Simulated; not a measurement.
**C₄H₃F₃: single points with varied inputs**

Aim: run C₄H₃F₃ under a spread of inputs, and see what each costs and gives.

Computed with an electronic-structure code, Gaussian basis. Level: the settings change from run to run.

## 1. The relaxed structure

The structure was relaxed beforehand with PBE0-D4 in a triple-zeta def2 set.

SMILES `F/C=C/C(F)=C\F`, 10 atoms, charge 0, spin multiplicity 1.

Atoms are counted from 1 here; the program's logs count them from 0.

Bond lengths: F1–C2 1.330 Å, C2–C3 1.327 Å, C2–H8 1.083 Å, C3–C4 1.437 Å, C3–H9 1.083 Å, C4–F5 1.343 Å, C4–C6 1.330 Å, C6–F7 1.335 Å, C6–H10 1.081 Å. Angles: F1–C2–C3 121.2°, F1–C2–H8 113.1°, C3–C2–H8 125.7°, C2–C3–C4 122.5°, C2–C3–H9 120.2°, C4–C3–H9 117.4°, C3–C4–F5 116.3°, C3–C4–C6 126.7°, F5–C4–C6 117.0°, C4–C6–F7 120.6°, C4–C6–H10 124.4°, F7–C6–H10 115.0°.

## 2. SPW92/def2-SVP

Set apart from the defaults: unrestricted orbitals.

Input file in.yaml:

```yaml
crystal:
  periodic: [false, false, false]
  atoms:
    - {symbol: F, position_ang: [-2.256417, 1.754291, 0.733469]}
    - {symbol: C, position_ang: [-1.624327, 0.751447, 0.129666]}
    - {symbol: C, position_ang: [-0.329934, 0.536406, 0.327008]}
    - {symbol: C, position_ang: [0.379929, -0.538410, -0.310806]}
    - {symbol: F, position_ang: [-0.340623, -1.324861, -1.127423]}
    - {symbol: C, position_ang: [1.670704, -0.830204, -0.174118]}
    - {symbol: F, position_ang: [2.453451, -0.096049, 0.619279]}
    - {symbol: H, position_ang: [-2.271838, 0.165088, -0.510033]}
    - {symbol: H, position_ang: [0.234122, 1.181563, 0.989120]}
    - {symbol: H, position_ang: [2.168033, -1.650370, -0.673363]}
basis:
  gaussian: {orbitals: def2-SVP}
magnetization: {spin_polarized: true, initial_magnetization: 0}
hamiltonian: {xc: {name: SPW92}}
output: {forces: true}
```

Started as:

```sh
> dft run in.yaml --threads 4 --pin off --events-out ev --progress --plain --max-ram 10444MiB
```

The log of the run, cut to the lines that bear on the results:

```text
Functional definition: SPW92
  name "SPW92"
  cite "Dirac, Proc. Camb. Phil. Soc. 26, 376 (1930) doi:10.1017/S0305004100016108"
  cite "Slater, Phys. Rev. 81, 385 (1951) doi:10.1103/PhysRev.81.385"
  cite "Perdew & Wang, Phys. Rev. B 45, 13244 (1992) doi:10.1103/PhysRevB.45.13244"
[...]
1250 factors; their error is unknown
[...]
mean field -12246.21115497 eV, -450.0399591649 hartree, gradient 1.3e-5 eV, S^2 0.000000; 0 other end points of the search recorded, 0 dependent functions left out
[...]
reference -12246.21117781 eV, -450.0399600046 hartree; 27, 27 occupied and 86, 86 virtual orbitals, 1250 factors
Total energy: -12246.21117781 eV, -450.0399600046 hartree
Atom 0 at    -2.256417     1.754291     0.733469 Å, force     0.167243    -0.304854    -0.190918 eV/Å
Atom 1 at    -1.624327     0.751447     0.129666 Å, force    -0.520211     0.942710     0.589011 eV/Å
Atom 2 at    -0.329934     0.536406     0.327008 Å, force     0.611779    -0.723174    -0.391246 eV/Å
Atom 3 at     0.379929    -0.538410    -0.310806 Å, force    -1.223602    -0.013166    -0.355947 eV/Å
Atom 4 at    -0.340623    -1.324861    -1.127423 Å, force     0.111713     0.226750     0.208480 eV/Å
Atom 5 at     1.670704    -0.830204    -0.174118 Å, force     0.857295     0.721653     0.804700 eV/Å
Atom 6 at     2.453451    -0.096049     0.619279 Å, force    -0.264789    -0.179481    -0.214731 eV/Å
Atom 7 at    -2.271838     0.165088    -0.510033 Å, force    -0.421955    -0.486618    -0.498598 eV/Å
Atom 8 at     0.234122     1.181563     0.989120 Å, force     0.380944     0.438188     0.449171 eV/Å
Atom 9 at     2.168033    -1.650370    -0.673363 Å, force     0.301584    -0.622007    -0.399923 eV/Å
Dipole moment:     0.034426    -0.123927    -0.086916 e Å
```

Wall time 1 s (4 threads of Arm Neoverse V1, shared host).

Largest force 1.380 eV/Å, dipole 0.75 D, ⟨S²⟩ 0.000.

## 3. r2SCANh/ANO-RCC-VTZP

Options: charge +1, multiplicity 2, D3(BJ) with three-body dispersion.

Edit in.yaml of step 2 so:

```diff
@@ -14,5 +14,5 @@
 basis:
-  gaussian: {orbitals: def2-SVP}
-magnetization: {spin_polarized: true, initial_magnetization: 0}
-hamiltonian: {xc: {name: SPW92}}
-output: {forces: true}
+  gaussian: {orbitals: ANO-RCC-VTZP}
+total_charge: 1
+magnetization: {spin_polarized: true, initial_magnetization: 1}
+hamiltonian: {xc: {name: r2SCANh}, dispersion: d3bjatm}
```

Launched as before.

The log of the run, cut to the lines that bear on the results:

```text
Functional definition: r2SCANh
  name "r2SCANh"
  cite "Bursch, Neugebauer, Ehlert & Grimme, J. Chem. Phys. 156, 134105 (2022) doi:10.1063/5.0086040"
  cite "Furness, Kaplan, Ning, Perdew & Sun, J. Phys. Chem. Lett. 11, 8208 (2020) doi:10.1021/acs.jpclett.0c02405"
  cite "Furness, Kaplan, Ning, Perdew & Sun, J. Phys. Chem. Lett. 11, 9248 (2020) doi:10.1021/acs.jpclett.0c03077"
  parent r2scan
[...]
1652 factors; their error is unknown
[...]
mean field -12344.79760219 eV, -453.6629442762 hartree, gradient 8.3e-5 eV, S^2 0.767036; 0 other end points of the search recorded, 0 dependent functions left out
reference -12344.79762241 eV, -453.6629450192 hartree; 27, 26 occupied and 225, 226 virtual orbitals, 1652 factors
Total energy: -12344.85129653 eV, -453.6649175067 hartree
Relativity: scalar
```

Wall time 19 s (4 threads of Arm Neoverse V1, shared host); peak memory 1.2 GiB.

⟨S²⟩ 0.767.

## 4. wB97X/def2-TZVP

This run has relativity set to none, the search for lower states set to light.

Edit in.yaml of step 3 so:

```diff
@@ -14,5 +14,4 @@
 basis:
-  gaussian: {orbitals: ANO-RCC-VTZP}
-total_charge: 1
-magnetization: {spin_polarized: true, initial_magnetization: 1}
-hamiltonian: {xc: {name: r2SCANh}, dispersion: d3bjatm}
+  gaussian: {orbitals: def2-TZVP}
+hamiltonian: {xc: {name: wB97X}, pseudopotentials: {relativity: none}}
+scf: {lower_state_search: light}
```

Same command.

The log of the run, cut to the lines that bear on the results:

```text
Functional definition: wB97X
  name "wB97X"
  cite "Chai & Head-Gordon, J. Chem. Phys. 128, 084106 (2008) doi:10.1063/1.2834918"
  cite "Becke, J. Chem. Phys. 107, 8554 (1997) doi:10.1063/1.475007"
[...]
  # The coefficients of nought are those of the uniform gas.
[...]
      + exact_x_lr(omega)
[...]
      + integral(e_c_pw_opposite_spin*poly(b97_u_opposite, 1, cos1, cos2, cos3, cos4))
1320 factors; their error is unknown
300 factors; integrals over basis functions are off by at most 9.1e-6 eV
[...]
mean field -12347.87575380 eV, -453.7760642612 hartree, gradient 3.2e-5 eV, S^2 0.000000; 0 other end points of the search recorded, 0 dependent functions left out
reference -12347.87572612 eV, -453.7760632441 hartree; 27, 27 occupied and 208, 208 virtual orbitals, 1320 factors
Total energy: -12347.87572612 eV, -453.7760632441 hartree
```

Wall time 7 s (4 threads of Arm Neoverse V1, shared host).

## 5. PBE0/ANO-RCC-VTZP

This run has charge -1, multiplicity 2, restricted open-shell orbitals.

Edit in.yaml of step 4 so:

```diff
@@ -14,4 +14,6 @@
 basis:
-  gaussian: {orbitals: def2-TZVP}
-hamiltonian: {xc: {name: wB97X}, pseudopotentials: {relativity: none}}
-scf: {lower_state_search: light}
+  gaussian: {orbitals: ANO-RCC-VTZP}
+total_charge: -1
+magnetization: {spin_polarized: false, initial_magnetization: 1}
+hamiltonian: {xc: {name: PBE0}}
+output: {forces: true}
```

The command is unchanged.

The log of the run, cut to the lines that bear on the results:

```text
Functional definition: PBE0
  name "PBE0"
  cite "Adamo & Barone, J. Chem. Phys. 110, 6158 (1999) doi:10.1063/1.478522"
  cite "Perdew, Burke & Ernzerhof, Phys. Rev. Lett. 77, 3865 (1996) doi:10.1103/PhysRevLett.77.3865"
  parent pbe
[...]
1700 factors; their error is unknown
[...]
mean field -12346.51169576 eV, -453.7259360530 hartree, gradient 3.6e-6 eV, S^2 0.750000; 20 other end points of the search recorded, 0 dependent functions left out
[...]
reference -12346.51174508 eV, -453.7259378655 hartree; 28, 27 occupied and 224, 225 virtual orbitals, 1700 factors
Total energy: -12346.51174508 eV, -453.7259378655 hartree
Relativity: scalar
Atom 0 at    -2.256417     1.754291     0.733469 Å, force    -0.824966     1.263821     0.913601 eV/Å
Atom 1 at    -1.624327     0.751447     0.129666 Å, force    -1.250777    -0.737207    -1.344117 eV/Å
Atom 2 at    -0.329934     0.536406     0.327008 Å, force     1.920890    -1.096689    -0.222739 eV/Å
Atom 3 at     0.379929    -0.538410    -0.310806 Å, force    -1.206986     1.469229     1.320373 eV/Å
Atom 4 at    -0.340623    -1.324861    -1.127423 Å, force    -0.251811    -0.346189    -0.383481 eV/Å
Atom 5 at     1.670704    -0.830204    -0.174118 Å, force     1.036973    -1.166052    -1.163900 eV/Å
Atom 6 at     2.453451    -0.096049     0.619279 Å, force     0.504003     0.561246     0.747543 eV/Å
Atom 7 at    -2.271838     0.165088    -0.510033 Å, force     0.001292     0.044177     0.105503 eV/Å
Atom 8 at     0.234122     1.181563     0.989120 Å, force     0.063094    -0.025684    -0.088533 eV/Å
Atom 9 at     2.168033    -1.650370    -0.673363 Å, force     0.008289     0.033346     0.115750 eV/Å
Dipole moment:    -0.599573     0.441497     0.351057 e Å
```

It took 83 s on 4 threads of Arm Neoverse V1, shared host; peak memory 1.5 GiB.

Largest force 2.315 eV/Å.

## 6. B3LYP5/ANO-RCC-VTZP

Edit in.yaml of step 5 so:

```diff
@@ -15,5 +15,3 @@
   gaussian: {orbitals: ANO-RCC-VTZP}
-total_charge: -1
-magnetization: {spin_polarized: false, initial_magnetization: 1}
-hamiltonian: {xc: {name: PBE0}}
+hamiltonian: {xc: {name: B3LYP5}}
 output: {forces: true}
```

Same command.

The log of the run, cut to the lines that bear on the results:

```text
Functional definition: B3LYP5
  name "B3LYP5"
  cite "Stephens, Devlin, Chabalowski & Frisch, J. Phys. Chem. 98, 11623 (1994) doi:10.1021/j100096a001"
  cite "Becke, Phys. Rev. A 38, 3098 (1988) doi:10.1103/PhysRevA.38.3098"
  cite "Lee, Yang & Parr, Phys. Rev. B 37, 785 (1988) doi:10.1103/PhysRevB.37.785"
  cite "Vosko, Wilk & Nusair, Can. J. Phys. 58, 1200 (1980) doi:10.1139/p80-159"
[...]
1652 factors; their error is unknown
[...]
mean field -12354.84333823 eV, -454.0321182663 hartree, gradient 2.9e-5 eV, S^2 0.000000; 0 other end points of the search recorded, 0 dependent functions left out
[...]
reference -12354.84366402 eV, -454.0321302389 hartree; 27, 27 occupied and 225, 225 virtual orbitals, 1652 factors
Total energy: -12354.84366402 eV, -454.0321302389 hartree
Relativity: scalar
Atom 0 at    -2.256417     1.754291     0.733469 Å, force    -0.230719     0.346908     0.205124 eV/Å
Atom 1 at    -1.624327     0.751447     0.129666 Å, force     0.037625    -0.347060    -0.259313 eV/Å
Atom 2 at    -0.329934     0.536406     0.327008 Å, force     0.043581     0.104160     0.093584 eV/Å
Atom 3 at     0.379929    -0.538410    -0.310806 Å, force     0.244422     0.204758     0.228258 eV/Å
Atom 4 at    -0.340623    -1.324861    -1.127423 Å, force    -0.238105    -0.279308    -0.284889 eV/Å
Atom 5 at     1.670704    -0.830204    -0.174118 Å, force    -0.120476    -0.347856    -0.305249 eV/Å
Atom 6 at     2.453451    -0.096049     0.619279 Å, force     0.288211     0.231560     0.261871 eV/Å
Atom 7 at    -2.271838     0.165088    -0.510033 Å, force     0.041077     0.065427     0.062335 eV/Å
Atom 8 at     0.234122     1.181563     0.989120 Å, force    -0.043853    -0.046387    -0.048482 eV/Å
Atom 9 at     2.168033    -1.650370    -0.673363 Å, force    -0.021763     0.067797     0.046761 eV/Å
Dipole moment:     0.046971    -0.140681    -0.096443 e Å
```

Wall time 11 s (4 threads of Arm Neoverse V1, shared host); peak memory 1 GiB.

Largest force 0.478 eV/Å, dipole 0.85 D.

## 7. B3LYP/cc-pVTZ

Set apart from the defaults: D3(BJ) dispersion, the search for lower states set to light.

Edit in.yaml of step 6 so:

```diff
@@ -14,4 +14,4 @@
 basis:
-  gaussian: {orbitals: ANO-RCC-VTZP}
-hamiltonian: {xc: {name: B3LYP5}}
-output: {forces: true}
+  gaussian: {orbitals: cc-pVTZ}
+hamiltonian: {xc: {name: B3LYP}, dispersion: d3bj}
+scf: {lower_state_search: light}
```

Same command.

The log of the run, cut to the lines that bear on the results:

```text
Functional definition: B3LYP
  name "B3LYP"
  cite "Stephens, Devlin, Chabalowski & Frisch, J. Phys. Chem. 98, 11623 (1994) doi:10.1021/j100096a001"
  cite "Becke, Phys. Rev. A 38, 3098 (1988) doi:10.1103/PhysRevA.38.3098"
  cite "Lee, Yang & Parr, Phys. Rev. B 37, 785 (1988) doi:10.1103/PhysRevB.37.785"
  cite "Vosko, Wilk & Nusair, Can. J. Phys. 58, 1200 (1980) doi:10.1139/p80-159"
[...]
1274 factors; their error is unknown
[...]
mean field -12350.41485900 eV, -453.8693746566 hartree, gradient 6.0e-5 eV, S^2 0.000000; 0 other end points of the search recorded, 0 dependent functions left out
reference -12350.41507207 eV, -453.8693824866 hartree; 27, 27 occupied and 225, 225 virtual orbitals, 1274 factors
Total energy: -12350.73729414 eV, -453.8812239293 hartree
```

Run time: 2.6 s. Hardware: 4 threads of Arm Neoverse V1, shared host.

## 8. B97M-V/def2-TZVPD

Options: charge +1, multiplicity 2.

Edit in.yaml of step 7 so:

```diff
@@ -14,4 +14,6 @@
 basis:
-  gaussian: {orbitals: cc-pVTZ}
-hamiltonian: {xc: {name: B3LYP}, dispersion: d3bj}
-scf: {lower_state_search: light}
+  gaussian: {orbitals: def2-TZVPD}
+total_charge: 1
+magnetization: {spin_polarized: true, initial_magnetization: 1}
+hamiltonian: {xc: {name: B97M-V}}
+output: {forces: true}
```

Same command.

The log of the run, cut to the lines that bear on the results:

```text
Functional definition: B97M-V
  name "B97M-V"
  cite "Mardirossian & Head-Gordon, J. Chem. Phys. 142, 074111 (2015) doi:10.1063/1.4907719"
  cite "Becke, J. Chem. Phys. 107, 8554 (1997) doi:10.1063/1.475007"
  cite "Vydrov & Van Voorhis, J. Chem. Phys. 133, 244103 (2010) doi:10.1063/1.3521275"
  # Of w^i u^j: cxij and so on, Table III.
[...]
  gx(w, u) = cx00 + cx01*u + cx02*u^2 + (cx10 + cx11*u)*w
  gss(w, u) = css00 + css02*u^2 + css10*w + (css32*w^3 + css42*w^4)*u^2
  gos(w, u) = cos00 + cos01*u + cos03*u^3 + cos10*w + cos32*w^3*u^2
[...]
      + integral(e_c_pw_mod_opposite_spin*gos(b97_w_opposite, b97_u_opposite)) + vv10(b, c)
1440 factors; their error is unknown
[...]
mean field -12339.30233923 eV, -453.4609970870 hartree, gradient 8.9e-5 eV, S^2 0.758181; 0 other end points of the search recorded, 0 dependent functions left out
[...]
Atom 0 at    -2.256417     1.754291     0.733469 Å, force     1.203646    -1.495943    -0.827489 eV/Å
Atom 1 at    -1.624327     0.751447     0.129666 Å, force    -3.102989     1.333676     0.165796 eV/Å
Atom 2 at    -0.329934     0.536406     0.327008 Å, force     3.014982    -0.917271     0.135066 eV/Å
Atom 3 at     0.379929    -0.538410    -0.310806 Å, force    -4.652041     1.261896    -0.329032 eV/Å
Atom 4 at    -0.340623    -1.324861    -1.127423 Å, force     1.059994     0.628979     0.789754 eV/Å
Atom 5 at     1.670704    -0.830204    -0.174118 Å, force     3.963628     0.100583     1.196922 eV/Å
Atom 6 at     2.453451    -0.096049     0.619279 Å, force    -1.433112    -1.023232    -1.202388 eV/Å
Atom 7 at    -2.271838     0.165088    -0.510033 Å, force     0.042108     0.099658     0.089277 eV/Å
Atom 8 at     0.234122     1.181563     0.989120 Å, force    -0.051939    -0.067063    -0.066822 eV/Å
Atom 9 at     2.168033    -1.650370    -0.673363 Å, force    -0.044279     0.078717     0.048916 eV/Å
Dipole moment:     0.151555    -0.204453    -0.116682 e Å
```

Run time: 24 s. Hardware: 4 threads of Arm Neoverse V1, shared host; peak memory 0.7 GiB.

Largest force 4.831 eV/Å, ⟨S²⟩ 0.758.

## 9. PBE0/def2-SVPD

This run has high accuracy, the search for lower states set to full.

Edit in.yaml of step 8 so:

```diff
@@ -14,6 +14,6 @@
 basis:
-  gaussian: {orbitals: def2-TZVPD}
-total_charge: 1
-magnetization: {spin_polarized: true, initial_magnetization: 1}
-hamiltonian: {xc: {name: B97M-V}}
+  gaussian: {orbitals: def2-SVPD}
+hamiltonian: {xc: {name: PBE0}}
+accuracy: high
+scf: {lower_state_search: full}
 output: {forces: true}
```

Launched as before.

The log of the run, cut to the lines that bear on the results:

```text
Functional definition: PBE0
  name "PBE0"
  cite "Adamo & Barone, J. Chem. Phys. 110, 6158 (1999) doi:10.1063/1.478522"
  cite "Perdew, Burke & Ernzerhof, Phys. Rev. Lett. 77, 3865 (1996) doi:10.1103/PhysRevLett.77.3865"
  parent pbe
[...]
3527 factors; integrals over basis functions are off by at most 3.2e-9 eV
[...]
mean field -12324.41850909 eV, -452.9140264180 hartree, gradient 9.3e-8 eV, S^2 0.000000; 0 other end points of the search recorded, 0 dependent functions left out
[...]
reference -12324.41851251 eV, -452.9140265437 hartree; 27, 27 occupied and 146, 146 virtual orbitals, 3527 factors
Total energy: -12324.41851251 eV, -452.9140265437 hartree
Atom 0 at    -2.256417     1.754291     0.733469 Å, force    -0.022334     0.046221     0.029387 eV/Å
Atom 1 at    -1.624327     0.751447     0.129666 Å, force    -0.327255     0.212384     0.074035 eV/Å
Atom 2 at    -0.329934     0.536406     0.327008 Å, force     0.210604    -0.087878    -0.009056 eV/Å
Atom 3 at     0.379929    -0.538410    -0.310806 Å, force    -0.328251    -0.043929    -0.127284 eV/Å
Atom 4 at    -0.340623    -1.324861    -1.127423 Å, force    -0.024961    -0.019469    -0.022107 eV/Å
Atom 5 at     1.670704    -0.830204    -0.174118 Å, force     0.376196     0.079530     0.168195 eV/Å
Atom 6 at     2.453451    -0.096049     0.619279 Å, force     0.009708     0.017759     0.016549 eV/Å
Atom 7 at    -2.271838     0.165088    -0.510033 Å, force    -0.164238    -0.156685    -0.168730 eV/Å
Atom 8 at     0.234122     1.181563     0.989120 Å, force     0.146808     0.171446     0.175140 eV/Å
Atom 9 at     2.168033    -1.650370    -0.673363 Å, force     0.123722    -0.219377    -0.136130 eV/Å
Dipole moment:     0.053389    -0.144142    -0.097332 e Å
```

Wall time 10 s (4 threads of Arm Neoverse V1, shared host); peak memory 0.97 GiB.

Largest force 0.420 eV/Å, dipole 0.87 D.

## 10. MP2/cc-pVTZ-DK

Options: high accuracy.

Edit in.yaml of step 9 so:

```diff
@@ -14,6 +14,5 @@
 basis:
-  gaussian: {orbitals: def2-SVPD}
-hamiltonian: {xc: {name: PBE0}}
+  gaussian: {orbitals: cc-pVTZ-DK}
+hamiltonian: {xc: {name: HF}}
+correlation: {method: mp2}
 accuracy: high
-scf: {lower_state_search: full}
-output: {forces: true}
```

Same command.

The log of the run:

```text
Functional definition: HF
  name "HF"
  cite "Fock, Z. Phys. 61, 126 (1930) doi:10.1007/BF01340294"
  parent pbe
  exchange = exact_x
  correlation = 0
4496 factors; integrals over basis functions are off by at most 2.2e-8 eV
mean field evaluation 1: about -12294.9789 eV, gradient 3.6e1 eV
mean field evaluation 2: about -12295.3443 eV, gradient 3.6e1 eV
mean field evaluation 4: about -12298.2327 eV, gradient 4.8e0 eV
mean field evaluation 8: about -12298.2878 eV, gradient 3.1e-1 eV
mean field evaluation 16: about -12298.2882 eV, gradient 2.0e-8 eV
mean field -12298.28817998 eV, -451.9537545350 hartree, gradient 2.2e-8 eV, S^2 0.000000; 0 other end points of the search recorded, 0 dependent functions left out; unrestricted orbitals would lower it
7 core orbitals not correlated: weight in the atoms' cores, before any rotation towards them, 1.000 or more for the frozen orbitals, at most 0.000 for the correlated occupied ones
reference -12298.28817998 eV, -451.9537545350 hartree; 20, 20 occupied and 225, 225 virtual orbitals, 4496 factors
second order -37.28474975 eV of doubles, -0.00000000 eV of singles
Total energy: -12335.57292973 eV, -453.3239438159 hartree
Relativity: scalar
```

Wall time 17 s (4 threads of Arm Neoverse V1, shared host); peak memory 1.7 GiB.

## 11. The runs in one table

```tsv
level	charge	multiplicity	geometry	functions	energy (eV)	time
SPW92/def2-SVP	0	1	relaxed	113	-12246.211	1 s
r2SCANh/ANO-RCC-VTZP	1	2	relaxed	252	-12344.851	19 s
wB97X/def2-TZVP	0	1	relaxed	235	-12347.876	7 s
PBE0/ANO-RCC-VTZP	-1	2	relaxed	252	-12346.512	83 s
B3LYP5/ANO-RCC-VTZP	0	1	relaxed	252	-12354.844	11 s
B3LYP/cc-pVTZ	0	1	relaxed	252	-12350.737	2.6 s
B97M-V/def2-TZVPD	1	2	relaxed	295	-12339.302	24 s
PBE0/def2-SVPD	0	1	relaxed	173	-12324.419	10 s
MP2/cc-pVTZ-DK	0	1	relaxed	252	-12335.573	17 s
```

## 12. Results

```
                                         quantity                    value
                                             runs                        9
                                         quickest      SPW92/def2-SVP, 1 s
                                          slowest  PBE0/ANO-RCC-VTZP, 83 s
spread of total energies, same state and geometry                 108.6 eV
                  dipole, same state and geometry           0.75 to 0.87 D
```

PBE0/ANO-RCC-VTZP took 83 times as long as SPW92/def2-SVP. The jobs differ in tasks and options as well as level. The totals spread over 109 eV; they can't be compared across methods or bases. At the PBE0-D4/def2-TZVP geometry and in the same state, runs without warnings or point charges leave forces up to 1.38 eV/Å (SPW92/def2-SVP). At that geometry and state the dipole changes by 17 % between the lowest and highest value.
